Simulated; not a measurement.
# HfB2: one candidate structure

Aim: relax HfB2 from this start, cadmium iodide type (P-3m1, No. 164), and see where it ends.

Program: an electronic-structure code. Level of theory: DFT PBE, scalar-relativistic, plane waves, PAW. These are calculated values, not measurements.

## (1) The system as given

Symmetry: P-3m1, No. 164, trigonal system. The conventional cell has a = 2.767 Å, b = 2.767 Å, c = 4.471 Å, α = 90.00°, β = 90.00°, γ = 120.00°. Around Hf (site symmetry -3m) lie 6 B at 1.95 Å. B (site symmetry 3m) is surrounded by 3 Hf at 1.95 Å.

As a file:

```
CELL_PARAMETERS angstrom
2.76669 0.00000 0.00000
-1.38334 2.39602 0.00000
0.00000 0.00000 4.47142
ATOMIC_POSITIONS crystal
Hf 0.00000 0.00000 0.00000
B 0.33333 0.66667 0.24920
B 0.66667 0.33333 0.75080
```

This is candidate A: cadmium iodide type (P-3m1, No. 164).

## (2) A first look at the start (candidate A)

Contents of input.yaml:

```yaml
crystal:
  lattice:
    - [2.7666851178, 0.0, 0.0]
    - [-1.3833425589, 2.3960195963, 0.0]
    - [0.0, 0.0, 4.4714177037]
  atoms:
    - { symbol: Hf, position: [0.0, 0.0, 0.0] }
    - { symbol: B, position: [0.3333333333, 0.6666666667, 0.2492] }
    - { symbol: B, position: [0.6666666667, 0.3333333333, 0.7508] }
basis:
  ecutwfc: 420
kpoints:
  mp_grid: { grid: [9, 9, 4] }
hamiltonian:
  xc: pbe
scf:
  occupations: { method: gaussian, width: 0.1 }
  lower_state_search: "off"
output:
  forces: true
  stress: true
  eigenvalues: true
```

Launch:

```bash
$ dft run input.yaml --threads 1 --pin off --max-ram 2560MiB --backend cpu --events-out ev --progress --plain --runs-dir out
```

The log of the run (excerpt; [...] marks lines left out):

```text
Warning: RAYON_NUM_THREADS=1 ignored (pool sized by the plan → 1); use --threads N
[...]
Pseudopotentials: kind: paw
Pseudopotential: Hf, paw, valence charge 26, recommended cutoff 420 eV (normal), Hf.paw
Pseudopotential: B, paw, valence charge 3, recommended cutoff 420 eV (normal), B.paw
Functional definition: PBE
[...]
Crystal: 3 atoms, lattice volume = 29.641 Å³
Basis set: ecut = 420 eV, 579 PW (Γ), exchange–correlation on 40×40×60 points (8 copies of the dense FFT grid, shifted against one another)
Bands: 20, of which v1, the nominal top of the filled ones, is band 16 counted from 1 (15 counted from 0)
Symmetry: 12 space group operations
Space group: P-3m1 (ITA 164), of the structure as read, at distance tolerance 3.1e-5 Å
k-points: 43 of 324
[...]
SCF iter   1: F=—  HF=-16022.477918 eV  |F-HF|=—  |Δ(HF+E_count)|=         —  Δρ=2.25e-2  dr2=9.87e-2  ethr=1.77e-3  ⟨swp⟩=5.5  Hψ=3790  notcnv=0
[...]
SCF iter   7: F=-16022.459922 eV  HF=-16022.459922 eV  |F-HF|=6.91e-9  |Δ(HF+E_count)|=   6.92e-8  Δρ=1.20e-5  dr2=1.88e-8  ethr=3.13e-10  ⟨swp⟩=6.1  Hψ=4405  notcnv=0
[...]
SCF converged after 7 iterations
Free energy (F): -16022.459922 eV
[...]
E sigma→0 (E₀):  -16022.458180 eV
Entropy (-TS):   -0.003485 eV (-1.162 meV/atom)
Fermi energy:    18.769633 eV
[...]
--- Forces (eV/Å), atoms counted from 1 ---
  atom   1  Hf     0.00000000     0.00000000     0.00000000
  atom   2  B      0.00000000     0.00000000     7.74064138
  atom   3  B     -0.00000000    -0.00000000    -7.74064138
[...]
--- Stress (GPa, compression-positive) ---
      152.524642       0.000000       0.000000
        0.000000     152.524642      -0.000000
        0.000000       0.000000      76.080859
  P = ⅓ Tr σ = 127.0434 GPa (1270.434 kbar)
--- Band table (eV; the first three rows and the last of 43) ---
  k-point 0: bands = ["-40.9502", "-10.5053", "-9.0278", "-9.0278", "7.8263", "8.8862", "9.0830", "9.0830", "9.1245", "9.2514", "9.2514", "9.3761", "12.5381", "16.0841", "17.0120", "17.0120", "23.8157", "23.8157", "24.1666", "24.7157"]
[...]
```

Run time: 3.9 s. Hardware: 1 thread of an x86-64 CPU, shared host; peak memory 0.33 GiB.

From the probe: pressure 127.0 GPa, largest force 7.74 eV/Å, gap on this mesh none (metal). With stress or forces this large, a rough relaxation on a coarse mesh goes ahead of the careful one.

## (3) Rough relaxation on the coarse mesh (candidate A)

Edit input.yaml of step 2 so:

```diff
@@ -22 +22,6 @@
   eigenvalues: true
+relax:
+  adjacent_minimum: "off"
+  f_tol: 0.04
+  max_steps: 70
+  cell: { stress_tol: 0.4 }
```

Launch:

```bash
$ dft run input.yaml --threads 1 --pin off --max-ram 2560MiB --backend cpu --events-out ev --progress --plain --runs-dir out
```

The log of the run:

```text
Warning: RAYON_NUM_THREADS=1 ignored (pool sized by the plan → 1); use --threads N
Engine: dft, x86_64-unknown-linux-gnu
Pseudopotentials: kind: paw
Pseudopotential: Hf, paw, valence charge 26, recommended cutoff 420 eV (normal), Hf.paw
Pseudopotential: B, paw, valence charge 3, recommended cutoff 420 eV (normal), B.paw
Functional definition: PBE
  parameter kappa = 0.804
  parameter beta = 0.06672455060314922
  exchange = pbe_x(kappa = kappa, mu = beta*pi^2/3)
  correlation = pbe_c(beta = beta)
Crystal: 3 atoms, lattice volume = 29.641 Å³
Basis set: ecut = 420 eV, 579 PW (Γ), exchange–correlation on 40×40×60 points (8 copies of the dense FFT grid, shifted against one another)
Bands: 20, of which v1, the nominal top of the filled ones, is band 16 counted from 1 (15 counted from 0)
Symmetry: 12 space group operations
Space group: P-3m1 (ITA 164), of the structure as read, at distance tolerance 3.1e-5 Å
k-points: 43 of 324
Non-local potential: Hf, projectors of the file, l = 0: 3, l = 1: 2, l = 2: 2, l = 3: 3
Non-local potential: B, projectors of the file, l = 0: 2, l = 1: 2, l = 2: 1
PAW form: soft (Blöchl's): semilocal exchange-correlation on the pseudo side does not see the compensation charge
PAW one-centre angular grid: Hf, 590 points (default); XC on 64 Gauss nodes
PAW one-centre angular grid: B, 110 points (default); XC on 64 Gauss nodes
Initial density: superposition of atomic densities (neutral atoms: chi_scale 0, normalization atom), corrected by the library's trained network
Initial wavefunctions: pseudopotential atomic-orbital guess
Functional: x = pbe(κ = 0.804, μ = 0.2195149727645171), c = pbe(β = 0.06672455060314922)
SCF iter   1: F=—  HF=-16022.477918 eV  |F-HF|=—  |Δ(HF+E_count)|=         —  Δρ=2.25e-2  dr2=9.87e-2  ethr=1.77e-3  ⟨swp⟩=5.5  Hψ=3790  notcnv=0
preconditioner: auto → none  [insulator: Δε(μ)=0.260 eV  Ē_g=15.029 eV  σ=0.100 eV  W_gap=0.64  n_scr=8 (ndim 8)  ℏωp=37.4 eV  f_vac=0.000  D(μ)=0.68/eV (n_scr^D=2)  ε∞_Penn≈7.2]
SCF iter   2: F=—  HF=-16022.456528 eV  |F-HF|=—  |Δ(HF+E_count)|=   2.14e-2  Δρ=9.40e-3  dr2=1.56e-2  ethr=3.08e-4  ⟨swp⟩=2.7  Hψ=1815  notcnv=0
SCF iter   3: F=—  HF=-16022.460618 eV  |F-HF|=—  |Δ(HF+E_count)|=   4.09e-3  Δρ=3.19e-3  dr2=4.28e-3  ethr=4.86e-5  ⟨swp⟩=2.2  Hψ=1242  notcnv=0
SCF iter   4: F=—  HF=-16022.459920 eV  |F-HF|=—  |Δ(HF+E_count)|=   6.98e-4  Δρ=7.74e-4  dr2=1.80e-4  ethr=1.34e-5  ⟨swp⟩=2.0  Hψ=1396  notcnv=0
SCF iter   5: F=—  HF=-16022.459929 eV  |F-HF|=—  |Δ(HF+E_count)|=   9.17e-6  Δρ=3.17e-4  dr2=3.82e-5  ethr=5.64e-7  ⟨swp⟩=2.1  Hψ=1471  notcnv=0
SCF iter   6: F=—  HF=-16022.459922 eV  |F-HF|=—  |Δ(HF+E_count)|=   7.28e-6  Δρ=6.28e-5  dr2=7.38e-7  ethr=1.20e-7  ⟨swp⟩=2.0  Hψ=1375  notcnv=0
SCF iter   7: F=-16022.459922 eV  HF=-16022.459922 eV  |F-HF|=6.90e-9  |Δ(HF+E_count)|=   6.85e-8  Δρ=1.20e-5  dr2=1.88e-8  ethr=3.13e-10  ⟨swp⟩=6.1  Hψ=4405  notcnv=0
SCF 1 converged in 7 iterations: F = -16022.459922 eV  dr2 = 1.88e-8
relax step   1: F+E_penalty+E_count = -16022.45992198 eV  Δ(F+E_penalty+E_count) = +0.000e0 eV  max|allowed force component| = 7.741e0 eV/Å  Δτ_max = 0.0000 Å  P = +127.043 GPa  Ω = 29.641 Å³  (7 SCF iters, dr2 threshold 1.00e-7 eV, accepted)
Crystal: 3 atoms, lattice volume = 32.863 Å³
Basis set: ecut = 420 eV, 627 PW (Γ), exchange–correlation on 40×40×60 points (8 copies of the dense FFT grid, shifted against one another)
Initial density: handed on by an earlier stage of this run
Initial wavefunctions: those handed on with the density
iter 1 solved again at ethr=2.55e-3 eV; its pass at ethr=3.10e-3 eV (dr2=8.15e-1 eV) is discarded
SCF iter   1: F=—  HF=-16025.970703 eV  |F-HF|=—  |Δ(HF+E_count)|=         —  Δρ=2.91e-2  dr2=8.18e-1  ethr=2.55e-3  ⟨swp⟩=1.0  Hψ=5473  notcnv=0
preconditioner: auto → none  [metal: Δε(μ)=0.078 eV  Ē_g=14.468 eV  σ=0.100 eV  W_gap=0.40  n_scr=8 (ndim 8)  ℏωp=35.5 eV  f_vac=0.000  D(μ)=1.35/eV (n_scr^D=8)]
SCF iter   2: F=—  HF=-16025.794667 eV  |F-HF|=—  |Δ(HF+E_count)|=   1.76e-1  Δρ=1.22e-2  dr2=1.25e-1  ethr=2.55e-3  ⟨swp⟩=2.5  Hψ=1347  notcnv=0
SCF iter   3: F=—  HF=-16025.762085 eV  |F-HF|=—  |Δ(HF+E_count)|=   3.26e-2  Δρ=4.50e-3  dr2=2.98e-3  ethr=3.90e-4  ⟨swp⟩=2.1  Hψ=1720  notcnv=0
SCF iter   4: F=—  HF=-16025.762863 eV  |F-HF|=—  |Δ(HF+E_count)|=   7.78e-4  Δρ=1.30e-3  dr2=4.64e-4  ethr=9.31e-6  ⟨swp⟩=2.2  Hψ=1477  notcnv=0
SCF iter   5: F=—  HF=-16025.762692 eV  |F-HF|=—  |Δ(HF+E_count)|=   1.71e-4  Δρ=4.64e-4  dr2=7.66e-5  ethr=1.45e-6  ⟨swp⟩=2.8  Hψ=1796  notcnv=0
SCF iter   6: F=—  HF=-16025.762629 eV  |F-HF|=—  |Δ(HF+E_count)|=   6.36e-5  Δρ=1.66e-4  dr2=9.42e-6  ethr=2.39e-7  ⟨swp⟩=2.0  Hψ=1550  notcnv=0
SCF iter   7: F=—  HF=-16025.762617 eV  |F-HF|=—  |Δ(HF+E_count)|=   1.14e-5  Δρ=3.08e-5  dr2=3.29e-7  ethr=2.94e-8  ⟨swp⟩=2.0  Hψ=1551  notcnv=0
SCF iter   8: F=-16025.762617 eV  HF=-16025.762617 eV  |F-HF|=5.61e-8  |Δ(HF+E_count)|=   6.40e-7  Δρ=4.28e-6  dr2=5.11e-9  ethr=9.37e-10  ⟨swp⟩=6.8  Hψ=4761  notcnv=0
SCF 2 converged in 8 iterations: F = -16025.762617 eV  dr2 = 5.11e-9
relax step   2: F+E_penalty+E_count = -16025.76261663 eV  Δ(F+E_penalty+E_count) = -3.303e0 eV  max|allowed force component| = 5.616e0 eV/Å  Δτ_max = 0.0756 Å  P = +72.419 GPa  Ω = 32.863 Å³  energy of the carried Pulay correction = -4.415e-3 eV  (8 SCF iters, dr2 threshold 3.00e-7 eV, accepted)
Crystal: 3 atoms, lattice volume = 35.414 Å³
Basis set: ecut = 420 eV, 675 PW (Γ), exchange–correlation on 40×40×60 points (8 copies of the dense FFT grid, shifted against one another)
SCF iter   1: F=—  HF=-16029.168059 eV  |F-HF|=—  |Δ(HF+E_count)|=         —  Δρ=3.99e-2  dr2=1.75e0  ethr=3.10e-3  ⟨swp⟩=8.3  Hψ=4995  notcnv=0
preconditioner: auto → none  [metal: Δε(μ)=0.011 eV  Ē_g=14.413 eV  σ=0.100 eV  W_gap=0.06  n_scr=8 (ndim 8)  ℏωp=34.2 eV  f_vac=0.000  D(μ)=2.71/eV (n_scr^D=34)]
SCF iter   2: F=—  HF=-16028.813908 eV  |F-HF|=—  |Δ(HF+E_count)|=   3.54e-1  Δρ=1.25e-2  dr2=1.01e-1  ethr=3.10e-3  ⟨swp⟩=2.2  Hψ=1492  notcnv=0
SCF iter   3: F=—  HF=-16028.789867 eV  |F-HF|=—  |Δ(HF+E_count)|=   2.40e-2  Δρ=5.67e-3  dr2=6.65e-3  ethr=3.16e-4  ⟨swp⟩=2.0  Hψ=1209  notcnv=0
SCF iter   4: F=—  HF=-16028.790216 eV  |F-HF|=—  |Δ(HF+E_count)|=   3.49e-4  Δρ=1.65e-3  dr2=8.43e-4  ethr=2.08e-5  ⟨swp⟩=2.0  Hψ=1559  notcnv=0
SCF iter   5: F=—  HF=-16028.789128 eV  |F-HF|=—  |Δ(HF+E_count)|=   1.09e-3  Δρ=4.89e-4  dr2=5.57e-5  ethr=2.64e-6  ⟨swp⟩=2.0  Hψ=1551  notcnv=0
SCF iter   6: F=—  HF=-16028.789099 eV  |F-HF|=—  |Δ(HF+E_count)|=   2.98e-5  Δρ=1.44e-4  dr2=4.79e-6  ethr=1.74e-7  ⟨swp⟩=2.0  Hψ=1417  notcnv=0
SCF iter   7: F=—  HF=-16028.789099 eV  |F-HF|=—  |Δ(HF+E_count)|=   6.78e-7  Δρ=2.96e-5  dr2=3.81e-7  ethr=1.50e-8  ⟨swp⟩=2.2  Hψ=1343  notcnv=0
SCF iter   8: F=-16028.789099 eV  HF=-16028.789099 eV  |F-HF|=1.22e-8  |Δ(HF+E_count)|=   3.28e-7  Δρ=4.43e-6  dr2=5.11e-9  ethr=9.37e-10  ⟨swp⟩=6.0  Hψ=4336  notcnv=0
SCF 3 converged in 8 iterations: F = -16028.789099 eV  dr2 = 5.11e-9
relax step   3: F+E_penalty+E_count = -16028.78909885 eV  Δ(F+E_penalty+E_count) = -3.026e0 eV  max|allowed force component| = 4.889e0 eV/Å  Δτ_max = 0.1706 Å  P = +26.608 GPa  Ω = 35.414 Å³  energy of the carried Pulay correction = -7.604e-3 eV  (8 SCF iters, dr2 threshold 3.00e-7 eV, accepted)
[... from here on, the SCF cycles and remarks between the steps are left out ...]
relax step   4: F+E_penalty+E_count = -16031.34924088 eV  Δ(F+E_penalty+E_count) = -2.560e0 eV  max|allowed force component| = 5.102e0 eV/Å  Δτ_max = 0.1941 Å  P = +2.254 GPa  Ω = 35.672 Å³  energy of the carried Pulay correction = -7.912e-3 eV  (7 SCF iters, dr2 threshold 3.00e-7 eV, accepted)
relax step   5: F+E_penalty+E_count = -16033.67676711 eV  Δ(F+E_penalty+E_count) = -2.328e0 eV  max|allowed force component| = 4.137e0 eV/Å  Δτ_max = 0.1930 Å  P = -11.222 GPa  Ω = 34.852 Å³  energy of the carried Pulay correction = -6.923e-3 eV  (7 SCF iters, dr2 threshold 3.00e-7 eV, accepted)
relax step   6: F+E_penalty+E_count = -16035.10061721 eV  Δ(F+E_penalty+E_count) = -1.424e0 eV  max|allowed force component| = 2.745e0 eV/Å  Δτ_max = 0.1600 Å  P = -13.386 GPa  Ω = 33.214 Å³  energy of the carried Pulay correction = -4.869e-3 eV  (6 SCF iters, dr2 threshold 3.00e-7 eV, accepted)
relax step   7: F+E_penalty+E_count = -16035.75540258 eV  Δ(F+E_penalty+E_count) = -6.548e-1 eV  max|allowed force component| = 1.186e0 eV/Å  Δτ_max = 0.2000 Å  P = +1.726 GPa  Ω = 30.289 Å³  energy of the carried Pulay correction = -9.265e-4 eV  (8 SCF iters, dr2 threshold 3.00e-7 eV, accepted)
relax step   8: F+E_penalty+E_count = -16036.08221287 eV  Δ(F+E_penalty+E_count) = -3.268e-1 eV  max|allowed force component| = 5.083e-1 eV/Å  Δτ_max = 0.0655 Å  P = +4.832 GPa  Ω = 29.447 Å³  energy of the carried Pulay correction = +2.817e-4 eV  (6 SCF iters, dr2 threshold 3.00e-7 eV, accepted)
relax step   9: F+E_penalty+E_count = -16036.12994452 eV  Δ(F+E_penalty+E_count) = -4.773e-2 eV  max|allowed force component| = 9.300e-3 eV/Å  Δτ_max = 0.0607 Å  P = -0.694 GPa  Ω = 29.844 Å³  energy of the carried Pulay correction = -2.914e-4 eV  (6 SCF iters, dr2 threshold 3.00e-7 eV, accepted)
relax step  10: F+E_penalty+E_count = -16036.13960858 eV  Δ(F+E_penalty+E_count) = -9.664e-3 eV  max|allowed force component| = 2.551e-3 eV/Å  Δτ_max = 0.0014 Å  P = -0.263 GPa  Ω = 29.862 Å³  energy of the carried Pulay correction = -3.178e-4 eV  (5 SCF iters, dr2 threshold 3.00e-7 eV, accepted)
relax step  11: F+E_penalty+E_count = -16036.13971417 eV  Δ(F+E_penalty+E_count) = -1.056e-4 eV  max|allowed force component| = 7.478e-4 eV/Å  Δτ_max = 0.0005 Å  P = +0.042 GPa  Ω = 29.823 Å³  energy of the carried Pulay correction = -2.619e-4 eV  (3 SCF iters, dr2 threshold 3.00e-7 eV, accepted)
relax step  12: F+E_penalty+E_count = -16036.16420999 eV  Δ(F+E_penalty+E_count) = -2.450e-2 eV  max|allowed force component| = 5.948e-4 eV/Å  Δτ_max = 0.0000 Å  P = +0.805 GPa  Ω = 29.823 Å³  stress off target by 1.26e0 GPa  SCF on the basis re-selected at this cell (its energy is not comparable with the rows above)  (6 SCF iters)
relax step  13: F+E_penalty+E_count = -16036.16466125 eV  Δ(F+E_penalty+E_count) = -4.513e-4 eV  max|allowed force component| = 1.071e-3 eV/Å  Δτ_max = 0.0001 Å  P = +0.041 GPa  Ω = 29.904 Å³  energy of the carried Pulay correction = -1.060e-4 eV  (4 SCF iters, dr2 threshold 3.00e-7 eV, accepted)
iter 1 solved again at ethr=6.36e-9 eV; its pass at ethr=3.10e-3 eV (dr2=2.04e-6 eV) is discarded
SCF iter   1: F=—  HF=-16036.164745 eV  |F-HF|=—  |Δ(HF+E_count)|=         —  Δρ=4.21e-5  dr2=2.25e-7  ethr=6.36e-9  ⟨swp⟩=3.6  Hψ=6078  notcnv=0
preconditioner: auto → none  [insulator: Δε(μ)=0.097 eV  Ē_g=17.427 eV  σ=0.100 eV  W_gap=0.51  n_scr=8 (ndim 8)  ℏωp=37.2 eV  f_vac=0.000  D(μ)=0.93/eV (n_scr^D=8)  ε∞_Penn≈5.6]
SCF iter   2: F=—  HF=-16036.164763 eV  |F-HF|=—  |Δ(HF+E_count)|=   1.77e-5  Δρ=1.90e-5  dr2=3.38e-8  ethr=7.04e-10  ⟨swp⟩=2.3  Hψ=1594  notcnv=0
SCF iter   3: F=—  HF=-16036.164763 eV  |F-HF|=—  |Δ(HF+E_count)|=   3.07e-9  Δρ=9.33e-6  dr2=1.09e-8  ethr=1.06e-10  ⟨swp⟩=2.0  Hψ=1538  notcnv=0
SCF iter   4: F=—  HF=-16036.164763 eV  |F-HF|=—  |Δ(HF+E_count)|=   2.02e-9  Δρ=2.35e-6  dr2=3.13e-9  ethr=3.42e-11  ⟨swp⟩=2.0  Hψ=1480  notcnv=0
SCF iter   5: F=-16036.164763 eV  HF=-16036.164763 eV  |F-HF|=5.46e-12  |Δ(HF+E_count)|=   1.05e-9  Δρ=5.12e-7  dr2=2.95e-11  ethr=6.00e-12  ⟨swp⟩=4.1  Hψ=3065  notcnv=0
SCF 14 converged in 5 iterations: F = -16036.164763 eV  dr2 = 2.95e-11
relax step  14: F+E_penalty+E_count = -16036.16476304 eV  Δ(F+E_penalty+E_count) = -1.018e-4 eV  max|allowed force component| = 1.076e-3 eV/Å  Δτ_max = 0.0000 Å  P = +0.040 GPa  Ω = 29.904 Å³  stress off target by 5.97e-2 GPa  SCF on the basis re-selected at this cell (its energy is not comparable with the rows above)  (5 SCF iters)
basis re-selected at this cell: Δ(F+E_penalty+E_count) = -1.018e-4 eV, ΔP = -0.001 GPa vs the last step (what re-selecting the basis moved, of the pressure what is left beyond the Pulay correction that the steps carried, after the strain that the cell walked since its last selection, with what the two solves' SCF thresholds leave and, on support functions, any second-order correction that the steps lacked; it is no measure of the basis error at this ecutwfc). This SCF's stress stands 5.97e-2 GPa from its target on what of the cell is left free (relax.cell.stress_tol is 4.00e-1 GPa) and its largest allowed force component is 1.08e-3 eV/Å (relax.f_tol is 4.00e-2 eV/Å): within both
SCF converged after 5 iterations
Free energy (F): -16036.164763 eV
Harris-Foulkes:  -16036.164763 eV  (|F-HF|=5.46e-12)
Internal energy: -16036.160128 eV  (E = F + TS)
E sigma→0 (E₀):  -16036.162445 eV
Entropy (-TS):   -0.004635 eV (-1.545 meV/atom)
Fermi energy:    20.324982 eV
--- Per-component energies (eV) ---
  E_band       = 124.233850
  E_kinetic    = 525.428911
  E_local      = -5293.017608  (includes V_loc(G=0)·N_el)
  E_nonlocal   = -1221.891304
  E_hartree    = 2521.620467
  E_xc         = -366.827864
  E_vxc        = -346.059892  (∫ρ·V_xc dr)
  E_paw        = -7085.341763  (= ΣΔE_a)
  E_vpaw       = 1416.532583  (= ΣTr[D̂ρ^β])
  E_aug_tail   = -0.000007  (compensation charges beyond the density's cutoff)
  E_ewald      = -5116.130959
  E_smearing   = -0.004635  (= −TS)
  E_closure    = 0.000000  (closes the sum)
  Σ components = -16036.164763   (vs F -16036.164763, Δ=0.00e0)
--- Forces (eV/Å), atoms counted from 1 ---
  atom   1  Hf    -0.00000000    -0.00000000     0.00000000
  atom   2  B      0.00000000     0.00000000     0.00107604
  atom   3  B      0.00000000    -0.00000000    -0.00107604
  max |Σ_I F_I| component: 7.40e-17 eV/Å
--- Stress (GPa, compression-positive) ---
        0.059694      -0.000000       0.000000
       -0.000000       0.059694       0.000000
        0.000000       0.000000      -0.000030
  P = ⅓ Tr σ = 0.0398 GPa (0.398 kbar)
--- Band table (eV; the first three rows and the last of 43) ---
  k-point 0: bands = ["-41.4234", "-10.2797", "-9.8162", "-9.8162", "6.6676", "8.6042", "8.6172", "8.6348", "8.6348", "8.6354", "8.6354", "8.7250", "17.3822", "17.4805", "17.4805", "17.6313", "24.3573", "24.3573", "24.9741", "24.9741"]
  k-point 1: bands = ["-41.4200", "-10.4156", "-9.8062", "-9.8062", "7.5767", "8.5999", "8.6171", "8.6250", "8.6250", "8.6452", "8.6452", "8.7250", "14.2556", "18.0993", "18.0993", "20.5301", "21.7573", "21.7573", "23.2898", "23.2898"]
  k-point 2: bands = ["-41.4166", "-10.5471", "-9.7963", "-9.7963", "8.5419", "8.6147", "8.6147", "8.6169", "8.6560", "8.6560", "8.7251", "9.0936", "12.0326", "19.2273", "19.2273", "20.6893", "20.6893", "21.3482", "21.3482", "22.5789"]
  k-point 42: bands = ["-41.3635", "-10.3550", "-10.2988", "-10.2988", "8.6133", "8.6133", "8.6303", "8.6312", "8.6312", "8.6456", "8.6996", "11.3025", "11.3025", "14.8928", "17.2058", "17.2058", "24.7933", "25.7452", "27.2240", "27.2240"]
--- Relaxed structure (12 steps of the walk, 12 accepted, 2 SCFs on fresh bases) ---
  F+E_penalty+E_count = -16036.16476304 eV   max|allowed force component| = 1.076e-3 eV/Å   (the final SCF, on the basis selected at the relaxed cell)
  cell:  # Å, volume = 29.9039 Å³
    - [3.1465460844285813, -3.3287040001945575e-33, -1.6939058969208906e-17]
    - [-1.5732730422142907, 2.724988843293606, 8.469529484604453e-18]
    - [-2.7376302301782582e-17, -3.0608823155998973e-33, 3.487624257738719]
  atoms:
    - { symbol: Hf, position: [1.3861429595373922e-34, 1.6410996704172303e-34, 1.0345553861907443e-18] }
    - { symbol: B, position: [0.3333333333333333, 0.6666666666666666, 0.49994498652434716] }
    - { symbol: B, position: [0.6666666666666666, 0.3333333333333333, 0.5000550134756527] }
```

Wall time 60 s (1 thread of an x86-64 CPU, shared host); peak memory 0.35 GiB.

Relaxation path:

```csv
step,E - E(step 1) (eV/cell),largest force component (eV/Å),pressure (GPa),volume (Å³)
1,0.0000,7.7406,127.04,29.64
2,-3.3027,5.6157,72.42,32.86
3,-6.3292,4.8885,26.61,35.41
4,-8.8893,5.1018,2.25,35.67
5,-11.2168,4.1371,-11.22,34.85
6,-12.6407,2.7454,-13.39,33.21
7,-13.2955,1.1855,1.73,30.29
8,-13.6223,0.5083,4.83,29.45
9,-13.6700,0.0093,-0.69,29.84
10,-13.6797,0.0026,-0.26,29.86
11,-13.6798,0.0007,0.04,29.82
12,-13.7043,0.0006,0.81,29.82
13,-13.7047,0.0011,0.04,29.90
14,-13.7048,0.0011,0.04,29.90
```

Step 1 is the start. Steps 12, 14 each repeat the geometry before them on a plane-wave basis chosen anew, so the energy can jump there without any move.

|  | before | after | change |
| --- | --- | --- | --- |
| a (Å) | 2.767 | 3.147 | +13.7 % |
| b (Å) | 2.767 | 3.147 | +13.7 % |
| c (Å) | 4.471 | 3.488 | -22.0 % |
| volume (Å³/atom) | 9.88 | 9.97 | +0.9 % |
| shortest distance (Å) | 1.948 | 1.817 | -6.7 % |
| space group (0.01 Å) | P-3m1 | P6/mmm | changed |

[end of part 1 of 2]
